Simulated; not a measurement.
# AsH5OSi: single points with varied inputs, part 2 of 2

Gaussian basis; the settings change from run to run. The steps go on from the part before.

## Step 7: SPW92/ANO-RCC-VTZP

Set apart from the defaults: multiplicity 3, restricted open-shell orbitals, a point charge of 0.50 e beside it.

Input file in.yaml:

```yaml
crystal:
  periodic: [false, false, false]
  atoms:
    - {symbol: O, position_ang: [-1.759433, 0.264681, -0.261301]}
    - {symbol: Si, position_ang: [-0.128929, 0.515478, -0.206141]}
    - {symbol: As, position_ang: [0.695207, -1.089875, 1.304890]}
    - {symbol: H, position_ang: [-2.266532, 0.768632, -0.899276]}
    - {symbol: H, position_ang: [0.463479, 0.409439, -1.568968]}
    - {symbol: H, position_ang: [0.201294, 1.868170, 0.326013]}
    - {symbol: H, position_ang: [2.122025, -0.632146, 1.023153]}
    - {symbol: H, position_ang: [0.765089, -2.161480, 0.225832]}
basis:
  gaussian: {orbitals: ANO-RCC-VTZP, point_charges: [{charge: 0.50, position_ang: [5.536, -0.047, -0.458]}]}
magnetization: {spin_polarized: false, initial_magnetization: 2}
hamiltonian: {xc: {name: SPW92}}
output: {forces: true}
```

On the command line:

```bash
$ dft run in.yaml --threads 2 --pin off --events-out ev --progress --plain --max-ram 4352MiB
```

The log of the run, cut to the lines that bear on the results:

```text
Functional definition: SPW92
  name "SPW92"
  cite "Dirac, Proc. Camb. Phil. Soc. 26, 376 (1930) doi:10.1017/S0305004100016108"
  cite "Slater, Phys. Rev. 81, 385 (1951) doi:10.1103/PhysRev.81.385"
  cite "Perdew & Wang, Phys. Rev. B 45, 13244 (1992) doi:10.1103/PhysRevB.45.13244"
[...]
1296 factors; their error is unknown
[...]
mean field -71399.67572090 eV, -2623.8896863046 hartree, gradient 9.3e-6 eV, S^2 2.000000; 10 other end points of the search recorded, 0 dependent functions left out
[...]
reference -71399.67578105 eV, -2623.8896885153 hartree; 31, 29 occupied and 146, 148 virtual orbitals, 1296 factors
Total energy: -71399.67578105 eV, -2623.8896885153 hartree
Relativity: scalar
Atom 0 at    -1.759433     0.264681    -0.261301 Å, force     1.220726    -0.455873     0.676063 eV/Å
Atom 1 at    -0.128929     0.515478    -0.206141 Å, force    -1.581216     1.138568     0.071784 eV/Å
Atom 2 at     0.695207    -1.089875     1.304890 Å, force    -1.286020    -0.633187    -0.495597 eV/Å
Atom 3 at    -2.266532     0.768632    -0.899276 Å, force    -0.574667     0.397480    -0.659364 eV/Å
Atom 4 at     0.463479     0.409439    -1.568968 Å, force     0.318690    -0.564298    -0.359496 eV/Å
Atom 5 at     0.201294     1.868170     0.326013 Å, force     0.070224     0.051739     0.344992 eV/Å
Atom 6 at     2.122025    -0.632146     1.023153 Å, force     2.126849     0.507965     0.024192 eV/Å
Atom 7 at     0.765089    -2.161480     0.225832 Å, force    -0.155938    -0.426920     0.321237 eV/Å
Dipole moment:    -0.723669    -0.032901    -0.043785 e Å
```

Wall time 19 s (2 threads of AMD EPYC 7B13, shared host); peak memory 0.67 GiB.

Largest force 2.187 eV/Å, dipole 3.49 D.

## Step 8: B97M-V/aug-cc-pVDZ

This run has the search for lower states set to light.

Changes to in.yaml since step 7:

```diff
@@ -12,5 +12,5 @@
 basis:
-  gaussian: {orbitals: ANO-RCC-VTZP, point_charges: [{charge: 0.50, position_ang: [5.536, -0.047, -0.458]}]}
-magnetization: {spin_polarized: false, initial_magnetization: 2}
-hamiltonian: {xc: {name: SPW92}}
+  gaussian: {orbitals: aug-cc-pVDZ}
+hamiltonian: {xc: {name: B97M-V}}
+scf: {lower_state_search: light}
 output: {forces: true}
```

Launched as before.

The log of the run, cut to the lines that bear on the results:

```text
Functional definition: B97M-V
  name "B97M-V"
  cite "Mardirossian & Head-Gordon, J. Chem. Phys. 142, 074111 (2015) doi:10.1063/1.4907719"
  cite "Becke, J. Chem. Phys. 107, 8554 (1997) doi:10.1063/1.475007"
  cite "Vydrov & Van Voorhis, J. Chem. Phys. 133, 244103 (2010) doi:10.1063/1.3521275"
  # Of w^i u^j: cxij and so on, Table III.
[...]
  gx(w, u) = cx00 + cx01*u + cx02*u^2 + (cx10 + cx11*u)*w
  gss(w, u) = css00 + css02*u^2 + css10*w + (css32*w^3 + css42*w^4)*u^2
  gos(w, u) = cos00 + cos01*u + cos03*u^3 + cos10*w + cos32*w^3*u^2
[...]
      + integral(e_c_pw_mod_opposite_spin*gos(b97_w_opposite, b97_u_opposite)) + vv10(b, c)
1264 factors; their error is unknown
[...]
mean field -70833.95568288 eV, -2603.0998583664 hartree, gradient 5.6e-5 eV, S^2 0.000000; 0 other end points of the search recorded, 0 dependent functions left out
[...]
reference -70833.95580580 eV, -2603.0998628833 hartree; 30, 30 occupied and 101, 101 virtual orbitals, 1264 factors
Total energy: -70833.95580580 eV, -2603.0998628833 hartree
Atom 0 at    -1.759433     0.264681    -0.261301 Å, force    -1.246278    -0.197705    -0.039117 eV/Å
Atom 1 at    -0.128929     0.515478    -0.206141 Å, force     1.051458     0.123269     0.065121 eV/Å
Atom 2 at     0.695207    -1.089875     1.304890 Å, force    -0.011341    -0.046946     0.070333 eV/Å
Atom 3 at    -2.266532     0.768632    -0.899276 Å, force     0.034427    -0.012124     0.023737 eV/Å
Atom 4 at     0.463479     0.409439    -1.568968 Å, force     0.083345    -0.011297    -0.178345 eV/Å
Atom 5 at     0.201294     1.868170     0.326013 Å, force     0.045043     0.186118     0.067938 eV/Å
Atom 6 at     2.122025    -0.632146     1.023153 Å, force     0.054359     0.023033     0.015516 eV/Å
Atom 7 at     0.765089    -2.161480     0.225832 Å, force    -0.011012    -0.064348    -0.025183 eV/Å
Dipole moment:    -0.042612     0.144977    -0.234669 e Å
```

It took 8 s on 2 threads of AMD EPYC 7B13, shared host; peak memory 0.27 GiB.

Largest force 1.262 eV/Å, dipole 1.34 D.

## Step 9: wPBEh/cc-pVDZ

Changes to in.yaml since step 8:

```diff
@@ -12,5 +12,3 @@
 basis:
-  gaussian: {orbitals: aug-cc-pVDZ}
-hamiltonian: {xc: {name: B97M-V}}
-scf: {lower_state_search: light}
-output: {forces: true}
+  gaussian: {orbitals: cc-pVDZ}
+hamiltonian: {xc: {name: wPBEh}}
```

The command is unchanged.

The log of the run, cut to the lines that bear on the results:

```text
Functional definition: wPBEh
  name "wPBEh"
  cite "Heyd, Scuseria & Ernzerhof, J. Chem. Phys. 118, 8207 (2003) doi:10.1063/1.1564060"
  cite "Krukau, Vydrov, Izmaylov & Scuseria, J. Chem. Phys. 125, 224106 (2006) doi:10.1063/1.2404663"
  cite "Heyd & Scuseria, J. Chem. Phys. 120, 7274 (2004) doi:10.1063/1.1668634"
  cite "Ernzerhof & Perdew, J. Chem. Phys. 109, 3313 (1998) doi:10.1063/1.476928"
  cite "Perdew, Burke & Ernzerhof, Phys. Rev. Lett. 77, 3865 (1996) doi:10.1103/PhysRevLett.77.3865"
  parent pbe
[...]
855 factors; integrals over basis functions are off by at most 1.0e-3 eV
79 factors; integrals over basis functions are off by at most 5.0e-7 eV
[...]
mean field -70834.90779303 eV, -2603.1348477688 hartree, gradient 5.0e-5 eV, S^2 0.000000; 0 other end points of the search recorded, 0 dependent functions left out
reference -70834.90782604 eV, -2603.1348489818 hartree; 30, 30 occupied and 54, 54 virtual orbitals, 855 factors
Total energy: -70834.90782604 eV, -2603.1348489818 hartree
```

It took 1.6 s on 2 threads of AMD EPYC 7B13, shared host.

## Step 10: BHLYP/cc-pVTZ

Options: D3(BJ) with three-body dispersion, the search for lower states set to full.

Changes to in.yaml since step 9:

```diff
@@ -12,3 +12,5 @@
 basis:
-  gaussian: {orbitals: cc-pVDZ}
-hamiltonian: {xc: {name: wPBEh}}
+  gaussian: {orbitals: cc-pVTZ}
+hamiltonian: {xc: {name: BHLYP}, dispersion: d3bjatm}
+scf: {lower_state_search: full}
+output: {forces: true}
```

Same command.

The log of the run, cut to the lines that bear on the results:

```text
Functional definition: BHLYP
  name "BHLYP"
  cite "Becke, J. Chem. Phys. 98, 1372 (1993) doi:10.1063/1.464304"
  cite "Becke, Phys. Rev. A 38, 3098 (1988) doi:10.1103/PhysRevA.38.3098"
  cite "Lee, Yang & Parr, Phys. Rev. B 37, 785 (1988) doi:10.1103/PhysRevB.37.785"
[...]
1250 factors; their error is unknown
[...]
mean field -70849.48637325 eV, -2603.6706007102 hartree, gradient 3.0e-5 eV, S^2 0.000000; 0 other end points of the search recorded, 0 dependent functions left out
[...]
reference -70849.48654410 eV, -2603.6706069889 hartree; 30, 30 occupied and 147, 147 virtual orbitals, 1250 factors
Total energy: -70849.74061524 eV, -2603.6799439311 hartree
Atom 0 at    -1.759433     0.264681    -0.261301 Å, force    -0.100266     0.343250    -0.394254 eV/Å
Atom 1 at    -0.128929     0.515478    -0.206141 Å, force    -0.041562     0.179721    -0.076050 eV/Å
Atom 2 at     0.695207    -1.089875     1.304890 Å, force     0.243881    -0.066794    -0.277750 eV/Å
Atom 3 at    -2.266532     0.768632    -0.899276 Å, force     0.236720    -0.291341     0.360905 eV/Å
Atom 4 at     0.463479     0.409439    -1.568968 Å, force    -0.092190     0.004942     0.215107 eV/Å
Atom 5 at     0.201294     1.868170     0.326013 Å, force    -0.061024    -0.197877    -0.090384 eV/Å
Atom 6 at     2.122025    -0.632146     1.023153 Å, force    -0.154534    -0.066011     0.092195 eV/Å
Atom 7 at     0.765089    -2.161480     0.225832 Å, force    -0.031025     0.094111     0.170231 eV/Å
Dipole moment:    -0.037244     0.193420    -0.284682 e Å
```

Wall time 3.8 s (2 threads of AMD EPYC 7B13, shared host); peak memory 0.45 GiB.

Largest force 0.532 eV/Å, dipole 1.66 D.

## Step 11: All runs side by side

```
              level  charge  multiplicity               geometry  functions  energy (eV)    time
CAM-B3LYP/def2-TZVP       0             1                 shaken        146   -70846.835   1.6 s
      wB97M-V/6-31G       0             1                relaxed         61   -70830.747   4.5 s
       RPBE/cc-pVDZ       0             1                relaxed         84   -70844.511  0.75 s
    CCSD/def2-TZVPD       0             1                 shaken        182   -70794.245    20 s
  B97M-V/def2-TZVPP       0             1                relaxed        191   -70836.063   7.5 s
 SPW92/ANO-RCC-VTZP       0             3  relaxed, point charge        177   -71399.676    19 s
 B97M-V/aug-cc-pVDZ       0             1                relaxed        131   -70833.956     8 s
      wPBEh/cc-pVDZ       0             1                relaxed         84   -70834.908   1.6 s
      BHLYP/cc-pVTZ       0             1                relaxed        177   -70849.741   3.8 s
```

## Step 12: What came out

The summary covers parts 1 to 2.

```
                                         quantity                  value
                                             runs                      9
                                         quickest   RPBE/cc-pVDZ, 0.75 s
                                          slowest  CCSD/def2-TZVPD, 20 s
spread of total energies, same state and geometry                19.0 eV
                  dipole, same state and geometry         1.34 to 2.55 D
```

What this shows: CCSD/def2-TZVPD took 26 times as long as RPBE/cc-pVDZ. The jobs differ in tasks and options as well as level. The totals spread over 19 eV; they can't be compared across methods or bases. At the PBE0-D4/def2-TZVP geometry and in the same state, runs without warnings or point charges leave forces up to 2.56 eV/Å (wB97M-V/6-31G). At that geometry and state the dipole changes by 90 % between the lowest and highest value.
